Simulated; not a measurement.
# InGaAs2: the cost of one run

Program: an electronic-structure code. Level of theory: DFT PBE, scalar-relativistic, plane waves, PAW. These are calculated values, not measurements.

**1. The system as given**

Symmetry: P-4m2, No. 115, tetragonal system. The conventional cell has a = 4.225 Å, b = 4.225 Å, c = 5.962 Å, α = 90.00°, β = 90.00°, γ = 90.00°. Around In (site symmetry -4m2) lie 4 As at 2.65 Å. Ga (site symmetry -4m2) has 4 As at 2.52 Å in its first shell of neighbours. As (site symmetry 2mm) has 2 Ga at 2.52 Å and 2 In at 2.65 Å in its first shell of neighbours.

Coordinates:

```cif
data_structure
_symmetry_space_group_name_H-M 'P-4m2'
_symmetry_Int_Tables_number 115
_cell_length_a 4.2250
_cell_length_b 4.2250
_cell_length_c 5.9621
_cell_angle_alpha 90.000
_cell_angle_beta 90.000
_cell_angle_gamma 90.000
_cell_volume 106.43
loop_
_atom_site_label
_atom_site_type_symbol
_atom_site_symmetry_multiplicity
_atom_site_Wyckoff_symbol
_atom_site_fract_x
_atom_site_fract_y
_atom_site_fract_z
_atom_site_occupancy
In1 In 1 d 0.00000 0.00000 0.50000 1
Ga1 Ga 1 b 0.50000 0.50000 0.00000 1
As1 As 2 g 0.50000 0.00000 0.23152 1
```

The runs take a perfect supercell of 64 atoms; the defect goes to fractional position (0.750, 0.000, 0.000).

**2. The perfect supercell**

File input.yaml:

```yaml
crystal:
  lattice:
    - [-8.450002, -8.450002, 0.0]
    - [8.450002, -8.450002, 0.0]
    - [0.0, 8.450002, 11.924296]
  atoms:
    - { symbol: In, position: [0.625, 0.125, 0.25] }
    - { symbol: In, position: [0.875, 0.375, 0.75] }
    - { symbol: In, position: [0.625, 0.125, 0.75] }
    - { symbol: In, position: [0.875, 0.375, 0.25] }
    - { symbol: In, position: [0.625, 0.625, 0.75] }
    - { symbol: In, position: [0.875, 0.875, 0.25] }
    - { symbol: In, position: [0.125, 0.125, 0.25] }
    - { symbol: In, position: [0.375, 0.375, 0.75] }
    - { symbol: In, position: [0.625, 0.625, 0.25] }
    - { symbol: In, position: [0.875, 0.875, 0.75] }
    - { symbol: In, position: [0.125, 0.125, 0.75] }
    - { symbol: In, position: [0.375, 0.375, 0.25] }
    - { symbol: In, position: [0.125, 0.625, 0.75] }
    - { symbol: In, position: [0.375, 0.875, 0.25] }
    - { symbol: In, position: [0.125, 0.625, 0.25] }
    - { symbol: In, position: [0.375, 0.875, 0.75] }
    - { symbol: Ga, position: [0.75, 0.0, 0.0] }
    - { symbol: Ga, position: [0.0, 0.25, 0.5] }
    - { symbol: Ga, position: [0.75, 0.0, 0.5] }
    - { symbol: Ga, position: [0.0, 0.25, 0.0] }
    - { symbol: Ga, position: [0.75, 0.5, 0.5] }
    - { symbol: Ga, position: [0.0, 0.75, 0.0] }
    - { symbol: Ga, position: [0.25, 0.0, 0.0] }
    - { symbol: Ga, position: [0.5, 0.25, 0.5] }
    - { symbol: Ga, position: [0.75, 0.5, 0.0] }
    - { symbol: Ga, position: [0.0, 0.75, 0.5] }
    - { symbol: Ga, position: [0.25, 0.0, 0.5] }
    - { symbol: Ga, position: [0.5, 0.25, 0.0] }
    - { symbol: Ga, position: [0.25, 0.5, 0.5] }
    - { symbol: Ga, position: [0.5, 0.75, 0.0] }
    - { symbol: Ga, position: [0.25, 0.5, 0.0] }
    - { symbol: Ga, position: [0.5, 0.75, 0.5] }
    - { symbol: As, position: [0.817119, 0.067119, 0.384238] }
    - { symbol: As, position: [0.817119, 0.067119, 0.884238] }
    - { symbol: As, position: [0.567119, 0.317119, 0.384238] }
    - { symbol: As, position: [0.817119, 0.567119, 0.884238] }
    - { symbol: As, position: [0.317119, 0.067119, 0.384238] }
    - { symbol: As, position: [0.567119, 0.317119, 0.884238] }
    - { symbol: As, position: [0.817119, 0.567119, 0.384238] }
    - { symbol: As, position: [0.317119, 0.067119, 0.884238] }
    - { symbol: As, position: [0.567119, 0.817119, 0.884238] }
    - { symbol: As, position: [0.067119, 0.317119, 0.384238] }
    - { symbol: As, position: [0.317119, 0.567119, 0.884238] }
    - { symbol: As, position: [0.567119, 0.817119, 0.384238] }
    - { symbol: As, position: [0.067119, 0.317119, 0.884238] }
    - { symbol: As, position: [0.317119, 0.567119, 0.384238] }
    - { symbol: As, position: [0.067119, 0.817119, 0.884238] }
    - { symbol: As, position: [0.067119, 0.817119, 0.384238] }
    - { symbol: As, position: [0.932881, 0.432881, 0.615762] }
    - { symbol: As, position: [0.682881, 0.182881, 0.615762] }
    - { symbol: As, position: [0.932881, 0.432881, 0.115762] }
    - { symbol: As, position: [0.682881, 0.182881, 0.115762] }
    - { symbol: As, position: [0.932881, 0.932881, 0.115762] }
    - { symbol: As, position: [0.432881, 0.432881, 0.615762] }
    - { symbol: As, position: [0.682881, 0.682881, 0.115762] }
    - { symbol: As, position: [0.932881, 0.932881, 0.615762] }
    - { symbol: As, position: [0.182881, 0.182881, 0.615762] }
    - { symbol: As, position: [0.432881, 0.432881, 0.115762] }
    - { symbol: As, position: [0.682881, 0.682881, 0.615762] }
    - { symbol: As, position: [0.182881, 0.182881, 0.115762] }
    - { symbol: As, position: [0.432881, 0.932881, 0.115762] }
    - { symbol: As, position: [0.182881, 0.682881, 0.115762] }
    - { symbol: As, position: [0.432881, 0.932881, 0.615762] }
    - { symbol: As, position: [0.182881, 0.682881, 0.615762] }
basis:
  ecutwfc: 420
  fft_grid_basis: typed
kpoints:
  mp_grid: { grid: [1, 1, 1] }
hamiltonian:
  xc: pbe
  pseudopotentials: { kind: paw }
scf:
  occupations: { method: gaussian, width: 0.05 }
output:
  forces: true
  stress: false
  eigenvalues: true
  bader: false
  write_density: true
  volumetric_format: npy
```

The run is started by

```console
> dft run input.yaml --threads 8 --pin off --max-ram 16384MiB --backend cpu --events-out ev --progress --plain --runs-dir out
```

**Question.** How long does this run take on 8 threads of Arm Neoverse V1, shared host, and how much memory does it need?

About 15 s, with a peak of 2.6 GiB.
